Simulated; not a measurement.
**PbO: response to strain**

PbO is deformed so: equal xy, yz and zx engineering shear strains of -1 %. What stress and forces result, by LAPW, PAW and all-electron datasets made for the crystal?

Method: DFT LDA, scalar-relativistic.

### 1 The starting structure

Symmetry: P4/nmm, No. 129, tetragonal system. Conventional cell: a = 3.974 Å, b = 3.974 Å, c = 5.022 Å, α = 90.00°, β = 90.00°, γ = 90.00°. Around Pb (site symmetry 4mm) lie 4 O at 2.31 Å. Around O (site symmetry -4m2) lie 4 Pb at 2.31 Å.

Coordinates:

```xyz
4
Lattice="3.9744 0.0000 0.0000 0.0000 3.9744 0.0000 0.0000 0.0000 5.0220" Properties=species:S:1:pos:R:3 pbc="T T T"
Pb    0.0000    1.9872    1.1807
Pb    1.9872    0.0000    3.8413
O     0.0000    0.0000    0.0000
O     1.9872    1.9872    0.0000
```

Atoms are numbered in the order of the input: Pb1, Pb2, O3, O4.

### 2 After the deformation

Space group P4/nmm before, C2/m after.

### 3 All-electron LAPW

The input, input.yaml:

```yaml
crystal:
  lattice:
    - [3.9744, -0.019872, -0.019872]
    - [-0.019872, 3.9744, -0.019872]
    - [-0.02511, -0.02511, 5.022]
  atoms:
    - { symbol: Pb, position: [0.0, 0.5, 0.2351] }
    - { symbol: Pb, position: [0.5, 0.0, 0.7649] }
    - { symbol: O, position: [0.0, 0.0, 0.0] }
    - { symbol: O, position: [0.5, 0.5, 0.0] }
kpoints:
  mp_grid: { grid: [7, 7, 6] }
  band_path:
    path:
      - [0.0, 0.0, 0.0]
      - [-0.5, 0.5, 0.0]
      - [-0.5, 0.5, 0.5]
      - [0.0, 0.0, 0.5]
      - [0.0, 0.0, 0.0]
      - [-0.5, 0.0, 0.5]
      - [0.0, 0.0, 0.0]
      - [-0.5, 0.0, 0.0]
    npoints: 5
scf:
  occupations: { method: fermi_dirac, width: 0.03 }
hamiltonian:
  xc: lda
  pseudopotentials: { kind: all_electron, lapw: { basis_error: 0.001 } }
output:
  forces: true
  stress: true
  eigenvalues: true
```

Started as:

```sh
$ dft run input.yaml --threads 1 --pin off --max-ram 4096MiB --backend cpu --events-out ev --progress --plain --runs-dir out
```

Output, shortened:

```text
LAPW: plane waves up to 9.251 Å⁻¹, error target 1.0e-3 eV per atom; small_component_spin mean_spin; O in spheres of 1.014 Å, 8 of its electrons in bands, Dirac shells []; Pb in spheres of 1.288 Å, 46 of its electrons in bands, Dirac shells []
[...]
Pseudopotentials: kind: all_electron
Pseudopotential: Pb, LAPW, valence charge 46, Koelling and Harmon's equation, gaussian nucleus
Pseudopotential: O, LAPW, valence charge 8, Koelling and Harmon's equation, gaussian nucleus
Functional definition: SPW92
[...]
Crystal: 4 atoms, lattice volume = 79.321 Å³
Basis set: ecut = 326.0805373802182 eV, 1033 PW (Γ), exchange–correlation at level 2
Bands: 65, of which v1, the nominal top of the filled ones, is band 54 counted from 1 (53 counted from 0)
Symmetry: 4 space group operations
Space group: C2/m (ITA 12), of the structure as read, at distance tolerance 4.3e-5 Å
k-points: 88 of 294
[...]
SCF iter   1: F=—  HF=-1139601.799668 eV  |F-HF|=—  |Δ(HF+E_count)|=         —  Δρ=8.44e-2  dr2=9.58e0  ethr=8.87e-3  ⟨swp⟩=2.0  Hψ=34463  notcnv=0
[...]
the basis was enlarged: its passes take 414.6 KiB over the memory plan, 1 of 1 planned eigensolver slots
[...]
SCF iter  10: F=-1139597.363028 eV  HF=-1139597.363028 eV  |F-HF|=3.82e-8  |Δ(HF+E_count)|=   8.34e-8  Δρ=5.65e-6  dr2=5.48e-8  ethr=5.93e-10  ⟨swp⟩=2.8  Hψ=16472  notcnv=0
[...]
NSCF: frozen V_eff on 36 k-points
SCF converged after 10 iterations
Free energy (F): -1139597.363028 eV
[...]
E sigma→0 (E₀):  -1139597.363028 eV
Fermi energy:    12.497529 eV
[...]
--- Forces (eV/Å), atoms counted from 1 ---
  atom   1  Pb     0.06119858     0.06119858    -0.15922922
  atom   2  Pb    -0.06119858    -0.06119858     0.15922922
  atom   3  O      0.03542501    -0.03542501     0.00000000
  atom   4  O     -0.03542501     0.03542501     0.00000000
[...]
--- Stress (GPa, compression-positive) ---
       -1.931808       0.603238       0.418554
        0.603238      -1.931808       0.418554
        0.418554       0.418554      -1.470134
  P = ⅓ Tr σ = -1.7779 GPa (-17.779 kbar)
--- Band table (eV; the first three rows and the last of 88) ---
[...]
```

Wall time 100 s (1 thread of Intel Xeon Platinum 8488C (Sapphire Rapids), shared host); peak memory 1 GiB.

Read from it: pressure -1.78 GPa; gap 1.20 eV, indirect from Γ–V2 to Y; largest force 0.181 eV/Å.

### 4 PAW with frozen cores

The input, input.yaml:

```yaml
crystal:
  lattice:
    - [3.9744, -0.019872, -0.019872]
    - [-0.019872, 3.9744, -0.019872]
    - [-0.02511, -0.02511, 5.022]
  atoms:
    - { symbol: Pb, position: [0.0, 0.5, 0.2351] }
    - { symbol: Pb, position: [0.5, 0.0, 0.7649] }
    - { symbol: O, position: [0.0, 0.0, 0.0] }
    - { symbol: O, position: [0.5, 0.5, 0.0] }
kpoints:
  mp_grid: { grid: [7, 7, 6] }
scf:
  occupations: { method: fermi_dirac, width: 0.03 }
hamiltonian:
  xc: lda
  pseudopotentials: { kind: paw }
output:
  forces: true
  stress: true
  eigenvalues: true
  efg: { contact_densities: true }
  write_density: true
  write_potential: true
  elf: true
  volumetric_format: npy
```

Started as:

```sh
$ dft run input.yaml --threads 1 --pin off --max-ram 4096MiB --backend cpu --events-out ev --progress --plain --runs-dir out
```

Output:

```text
Pb: output.efg is read without spin–orbit coupling, which moves field gradients at and beside such atoms by some per cent and up to a factor of two; PAW files take it under magnetization.noncollinear and magnetization.spin_orbit
Engine: dft
Pseudopotentials: kind: paw
Pseudopotential: Pb, paw, valence charge 14, recommended cutoff 420 eV (normal)
Pseudopotential: O, paw, valence charge 6, recommended cutoff 420 eV (normal)
[... 1 set-up line as earlier in the session ...]
  exchange = slater_x
  correlation = pw_c
Crystal: 4 atoms, lattice volume = 79.321 Å³
Basis set: ecut = 420 eV, 1561 PW (Γ)
Bands: 24, of which v1, the nominal top of the filled ones, is band 20 counted from 1 (19 counted from 0)
[... 2 set-up lines as earlier in the session ...]
k-points: 88 of 294
Non-local potential: Pb, projectors of the file, l = 0: 2, l = 1: 2, l = 2: 2, l = 3: 2
Non-local potential: O, projectors of the file, l = 0: 2, l = 1: 2, l = 2: 1
PAW form: soft (Blöchl's): semilocal exchange-correlation on the pseudo side does not see the compensation charge
PAW frozen core: Pb, regenerated for the run's functional, and the local potential with it (the file was generated under x = pbe(κ = 0.804, μ = 0.2195149727645171), c = pbe(β = 0.06672455060314922))
PAW frozen core: O, regenerated for the run's functional, and the local potential with it (the file was generated under x = pbe(κ = 0.804, μ = 0.2195149727645171), c = pbe(β = 0.06672455060314922))
PAW one-centre angular grid: Pb, 590 points (default); XC on 64 Gauss nodes
PAW one-centre angular grid: O, 110 points (default); XC on 64 Gauss nodes
Initial density: superposition of atomic densities (neutral atoms: chi_scale 0, normalization atom), corrected by the library's trained network
Initial wavefunctions: pseudopotential atomic-orbital guess
Functional: x = slater, c = lda
SCF iter   1: F=—  HF=-24314.590733 eV  |F-HF|=—  |Δ(HF+E_count)|=         —  Δρ=1.43e-2  dr2=1.63e-1  ethr=1.77e-3  ⟨swp⟩=6.2  Hψ=9695  notcnv=0
preconditioner: auto → Resta (q_TF=auto, 2.434 Å⁻¹)  ε∞=4.0  [insulator: Δε(μ)=1.315 eV  Ē_g=15.139 eV  σ=0.030 eV  W_gap=1.00  n_scr=18 (ndim 8)  ℏωp=26.4 eV  f_vac=0.037  D(μ)=0.00/eV (n_scr^D=0)  ε∞_Penn≈4.0]
SCF iter   2: F=—  HF=-24314.563644 eV  |F-HF|=—  |Δ(HF+E_count)|=   2.71e-2  Δρ=6.87e-3  dr2=2.79e-2  ethr=4.08e-4  ⟨swp⟩=2.3  Hψ=3719  notcnv=0
SCF iter   3: F=—  HF=-24314.557651 eV  |F-HF|=—  |Δ(HF+E_count)|=   5.99e-3  Δρ=1.80e-3  dr2=1.61e-3  ethr=6.97e-5  ⟨swp⟩=2.0  Hψ=3004  notcnv=0
SCF iter   4: F=—  HF=-24314.557071 eV  |F-HF|=—  |Δ(HF+E_count)|=   5.80e-4  Δρ=2.94e-4  dr2=6.82e-5  ethr=4.04e-6  ⟨swp⟩=2.1  Hψ=3272  notcnv=0
SCF iter   5: F=—  HF=-24314.557068 eV  |F-HF|=—  |Δ(HF+E_count)|=   2.91e-6  Δρ=4.69e-5  dr2=3.01e-6  ethr=1.71e-7  ⟨swp⟩=2.0  Hψ=2789  notcnv=0
SCF iter   6: F=—  HF=-24314.557068 eV  |F-HF|=—  |Δ(HF+E_count)|=   8.41e-8  Δρ=1.83e-5  dr2=5.00e-7  ethr=7.52e-9  ⟨swp⟩=1.9  Hψ=2487  notcnv=0
SCF iter   7: F=-24314.557068 eV  HF=-24314.557068 eV  |F-HF|=1.25e-9  |Δ(HF+E_count)|=   3.40e-8  Δρ=2.58e-6  dr2=5.28e-9  ethr=2.50e-10  ⟨swp⟩=11.3  Hψ=16432  notcnv=0
SCF 1 converged in 7 iterations: F = -24314.557068 eV  dr2 = 5.28e-9
SCF converged after 7 iterations
Free energy (F): -24314.557068 eV
Harris-Foulkes:  -24314.557068 eV  (|F-HF|=1.25e-9)
Internal energy: -24314.557068 eV  (E = F + TS)
E sigma→0 (E₀):  -24314.557068 eV
Fermi energy:    8.887654 eV
--- Per-component energies (eV) ---
  E_band       = -115.656190
  E_kinetic    = 926.764325
  E_local      = -3133.587641  (includes V_loc(G=0)·N_el)
  E_nonlocal   = 810.163405
  E_hartree    = 1241.314247
  E_xc         = -582.446068
  E_vxc        = -452.571850  (∫ρ·V_xc dr)
  E_paw        = -20500.927962  (= ΣΔE_a)
  E_vpaw       = -749.059721  (= ΣTr[D̂ρ^β])
  E_aug_tail   = 0.004903  (compensation charges beyond the density's cutoff)
  E_ewald      = -3075.880693
  E_core_change = 0.038416  (= ΣΔE_core)
  E_smearing   = -0.000000  (= −TS)
  E_closure    = 0.000000  (closes the sum)
  Σ components = -24314.557068   (vs F -24314.557068, Δ=0.00e0)
--- Forces (eV/Å), atoms counted from 1 ---
  atom   1  Pb     0.06090206     0.06090206    -0.16520302
  atom   2  Pb    -0.06090206    -0.06090206     0.16520302
  atom   3  O      0.03509126    -0.03509126     0.00000000
  atom   4  O     -0.03509126     0.03509126     0.00000000
  max |Σ_I F_I| component: 6.94e-18 eV/Å
--- Stress (GPa, compression-positive) ---
       -1.979603       0.605459       0.417369
        0.605459      -1.979603       0.417369
        0.417369       0.417369      -1.500836
  P = ⅓ Tr σ = -1.8200 GPa (-18.200 kbar)
--- PAW observables at the nuclei: V_zz in 10²¹ V/m², potentials from the cell's mean, atoms counted from 1 ---
  atom   1  Pb V_zz =   -21.773562   η = 0.0561   by run symmetry: allowed
            electrostatic potential = -17479.619929 V   contact ρ = 16469023.083090 e/Å³
  atom   2  Pb V_zz =   -21.773562   η = 0.0561   by run symmetry: allowed
            electrostatic potential = -17479.619929 V   contact ρ = 16469023.083090 e/Å³
  atom   3  O  V_zz =    +0.422482   η = 0.3675   by run symmetry: allowed
            electrostatic potential = -626.474767 V   contact ρ = 2127.484883 e/Å³
  atom   4  O  V_zz =    +0.422482   η = 0.3675   by run symmetry: allowed
            electrostatic potential = -626.474767 V   contact ρ = 2127.484883 e/Å³
--- Band table (eV; the first three rows and the last of 88) ---
  k-point 0: bands = ["-10.0423", "-9.5071", "-7.7474", "-7.7353", "-7.6688", "-7.6622", "-7.5678", "-7.5027", "-7.4989", "-7.4881", "-7.4614", "-5.9957", "0.8765", "1.5171", "3.8096", "3.8209", "6.4044", "6.4486", "6.5203", "8.1398", "10.4699", "13.4611", "13.7722", "13.8387"]
  k-point 1: bands = ["-10.0357", "-9.5029", "-7.7361", "-7.7249", "-7.6705", "-7.6577", "-7.5622", "-7.5154", "-7.5122", "-7.4918", "-7.4676", "-5.9924", "0.2498", "2.3159", "3.8471", "3.8604", "6.3987", "6.4381", "6.5139", "8.0014", "10.2383", "13.0519", "13.1268", "13.3659"]
  k-point 2: bands = ["-10.0226", "-9.4945", "-7.7080", "-7.6991", "-7.6870", "-7.6331", "-7.5482", "-7.5458", "-7.5445", "-7.5013", "-7.4825", "-5.9857", "-0.3227", "3.3143", "3.9256", "3.9448", "6.3853", "6.4188", "6.4991", "7.5580", "9.9999", "12.3579", "12.4258", "12.7301"]
  k-point 87: bands = ["-9.6912", "-9.6379", "-7.6228", "-7.5957", "-7.5686", "-7.5561", "-7.5413", "-7.5370", "-7.5156", "-7.5145", "-6.6207", "-6.5250", "-0.0850", "0.0221", "3.9240", "4.3213", "6.0272", "6.1585", "6.8495", "7.1177", "11.6436", "11.7454", "12.2213", "13.0217"]
```

Wall time 9.2 s (1 thread of Intel Xeon Platinum 8488C (Sapphire Rapids), shared host); peak memory 0.54 GiB.

Read from it: pressure -1.82 GPa; gap on the k mesh 1.46 eV; largest force 0.186 eV/Å; Vzz Pb1 -21.77 (η = 0.06), O3 0.42 (η = 0.37) (10²¹ V/m²).

The fields are shown in the conventional cell of this run's space group, carried over from its grid by interpolation.

Density in a lattice plane of the grid's cell (edges 5.59 and 5.65 Å, at 0.000 of the third edge), which holds O.

Ten even steps from '0' (0.13 e/Å³) to '9' (7.64 e/Å³):
```
763100000136763100000136
221000000012221000000012
000000000000000000000000
000000000000000000000000
000000000000000000000000
000000000000000000000000
000000000000000000000000
221000000012221000000012
763100000136763100000136
984100000148984100000148
763100000136763100000136
221000000012221000000012
000000000000000000000000
000000000000000000000000
000000000000000000000000
000000000000000000000000
000000000000000000000000
221000000012221000000012
763100000136763100000136
984100000148984100000148
```
Columns run along the first of these edges and rows up along the second, over one cell in 24 and 20 even steps from the bottom left corner. Atoms in the plane (fractional): O at (0.00, 0.00), O at (0.50, 0.50), O at (0.00, 0.50), O at (0.50, 1.00).

ELF in the same plane.

Values, 12 rows by 12 columns:
```
0.76 0.79 0.37 0.08 0.37 0.79 0.76 0.79 0.37 0.08 0.37 0.79
0.52 0.37 0.15 0.16 0.16 0.36 0.52 0.36 0.16 0.16 0.15 0.37
0.06 0.08 0.16 0.24 0.17 0.09 0.06 0.09 0.17 0.24 0.16 0.08
0.52 0.37 0.15 0.16 0.16 0.36 0.52 0.36 0.16 0.16 0.15 0.37
0.76 0.79 0.37 0.08 0.37 0.79 0.76 0.79 0.37 0.08 0.37 0.79
0.23 0.76 0.53 0.06 0.53 0.76 0.23 0.76 0.53 0.06 0.53 0.76
0.76 0.79 0.37 0.08 0.37 0.79 0.76 0.79 0.37 0.08 0.37 0.79
0.52 0.36 0.16 0.16 0.15 0.37 0.52 0.37 0.15 0.16 0.16 0.36
0.06 0.09 0.17 0.24 0.16 0.08 0.06 0.08 0.16 0.24 0.17 0.09
0.52 0.36 0.16 0.16 0.15 0.37 0.52 0.37 0.15 0.16 0.16 0.36
0.76 0.79 0.37 0.08 0.37 0.79 0.76 0.79 0.37 0.08 0.37 0.79
0.23 0.76 0.53 0.06 0.53 0.76 0.23 0.76 0.53 0.06 0.53 0.76
```
Columns run along the first of these edges and rows up along the second, over one cell in 12 and 12 even steps from the bottom left corner. Atoms in the plane (fractional): O at (0.00, 0.00), O at (0.50, 0.50), O at (0.00, 0.50), O at (0.50, 1.00).

Both are smooth fields of the valence electrons: close to the nuclei they are not physical.

Maxima of ELF outside the ion cores: 0.83 in the shell around O, 0.6 Å from O; 0.60 beside Pb, off the lines to its neighbours, 1.5 Å from Pb.

(Part 1 of 2 ends here.)
